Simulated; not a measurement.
Geometry optimisation, DFT PBE-D3(BJ), scalar-relativistic, plane waves, PAW.

input.yaml

```yaml
accuracy: low
crystal:
  lattice:
    - [6.422, 0.0, 0.0]
    - [0.0, 6.422, 0.0]
    - [0.0, 0.0, 20.633]
  atoms:
    - { symbol: K, position: [0.0, 0.0, 0.048466] }
    - { symbol: Cl, position: [0.0, 0.0, 0.2040905] }
    - { symbol: K, position: [0.5, 0.5, 0.048466] }
    - { symbol: Cl, position: [0.5, 0.5, 0.2040905] }
    - { symbol: K, position: [0.0, 0.5, 0.2040905] }
    - { symbol: Cl, position: [0.0, 0.5, 0.048466] }
    - { symbol: K, position: [0.5, 0.0, 0.2040905] }
    - { symbol: Cl, position: [0.5, 0.0, 0.048466] }
    - { symbol: K, position: [0.0, 0.0, 0.359715] }
    - { symbol: Cl, position: [0.0, 0.0, 0.5153395] }
    - { symbol: K, position: [0.5, 0.5, 0.359715] }
    - { symbol: Cl, position: [0.5, 0.5, 0.5153395] }
    - { symbol: K, position: [0.0, 0.5, 0.5153395] }
    - { symbol: Cl, position: [0.0, 0.5, 0.359715] }
    - { symbol: K, position: [0.5, 0.0, 0.5153395] }
    - { symbol: Cl, position: [0.5, 0.0, 0.359715] }
    - { symbol: Cu, position: [0.8349876, 0.323572, 0.6646149], spin: 1.0 }
magnetization:
  spin_polarized: true
basis:
  ecutwfc: 420.0
kpoints:
  mp_grid: { grid: [2, 2, 1] }
hamiltonian:
  xc: pbe
  dispersion: d3bj
scf:
  occupations: { method: fermi_dirac, width: 0.05 }
  lower_state_search: "off"
relax:
  f_tol: 0.08
  max_steps: 25
  adjacent_minimum: "off"
  constraints: [{ sites: [0, 2, 5, 7] }]
```

Launched with:

```bash
$ dft run input.yaml --threads 4 --pin off --max-ram 10240MiB --backend cpu --events-out ev --progress --plain --runs-dir out
```

Where does it end, and by what steps?

It converged. The threshold is loose, so the end isn't yet a minimum. The force dipped under the threshold on the way, but the program's further checks kept it going. Limits of this set-up: coarse k mesh, slab without dipole correction, low accuracy level. After 17 steps the energy has fallen by 0.619 eV; Cu17 moved furthest, 2.29 Å. Joined: Cl10–Cu17.

```json
{"step": "0", "energy less start (eV)": "0.0000", "largest force component (eV/Å)": "0.183", "accepted": "yes"}
{"step": "1", "energy less start (eV)": "-0.0398", "largest force component (eV/Å)": "0.099", "accepted": "yes"}
{"step": "2", "energy less start (eV)": "-0.0719", "largest force component (eV/Å)": "0.120", "accepted": "yes"}
{"step": "3", "energy less start (eV)": "-0.0994", "largest force component (eV/Å)": "0.155", "accepted": "yes"}
{"step": "4", "energy less start (eV)": "-0.1365", "largest force component (eV/Å)": "0.181", "accepted": "yes"}
{"step": "5", "energy less start (eV)": "-0.1796", "largest force component (eV/Å)": "0.199", "accepted": "yes"}
{"step": "6", "energy less start (eV)": "-0.2298", "largest force component (eV/Å)": "0.212", "accepted": "yes"}
{"step": "7", "energy less start (eV)": "-0.2918", "largest force component (eV/Å)": "0.216", "accepted": "yes"}
{"step": "8", "energy less start (eV)": "-0.3699", "largest force component (eV/Å)": "0.234", "accepted": "yes"}
{"step": "9", "energy less start (eV)": "-0.4452", "largest force component (eV/Å)": "0.165", "accepted": "yes"}
{"step": "10", "energy less start (eV)": "-0.5011", "largest force component (eV/Å)": "0.152", "accepted": "yes"}
{"step": "11", "energy less start (eV)": "-0.5429", "largest force component (eV/Å)": "0.131", "accepted": "yes"}
{"step": "12", "energy less start (eV)": "-0.5742", "largest force component (eV/Å)": "0.135", "accepted": "yes"}
{"step": "13", "energy less start (eV)": "-0.5977", "largest force component (eV/Å)": "0.079", "accepted": "yes"}
{"step": "14", "energy less start (eV)": "-0.5977", "largest force component (eV/Å)": "0.079", "accepted": "yes"}
{"step": "15", "energy less start (eV)": "-0.6108", "largest force component (eV/Å)": "0.030", "accepted": "yes"}
{"step": "16", "energy less start (eV)": "-0.6163", "largest force component (eV/Å)": "0.052", "accepted": "yes"}
{"step": "17", "energy less start (eV)": "-0.6188", "largest force component (eV/Å)": "0.026", "accepted": "yes"}
```

```xyz
17
Lattice="6.4220 0.0000 0.0000 0.0000 6.4220 0.0000 0.0000 0.0000 20.6330" Properties=species:S:1:pos:R:3
K 0.000 0.000 1.000
Cl -0.020 0.035 4.094
K 3.211 3.211 1.000
Cl 3.189 3.249 4.138
K -0.022 3.248 4.101
Cl 0.000 3.211 1.000
K 3.190 0.038 4.101
Cl 3.211 0.000 1.000
K -0.038 0.066 7.132
Cl 0.011 0.024 10.233
K 3.171 3.279 7.263
Cl 3.159 3.297 10.354
K -0.057 3.274 10.432
Cl -0.040 3.274 7.276
K 3.184 0.091 10.431
Cl 3.176 0.068 7.276
Cu 6.130 0.335 12.436
```

Whether the end is a true minimum wasn't checked by a vibrational analysis.

Time of the run: 2.5 min on 4 threads of Arm Neoverse V2 (shared host), peak memory 1.9 GiB.
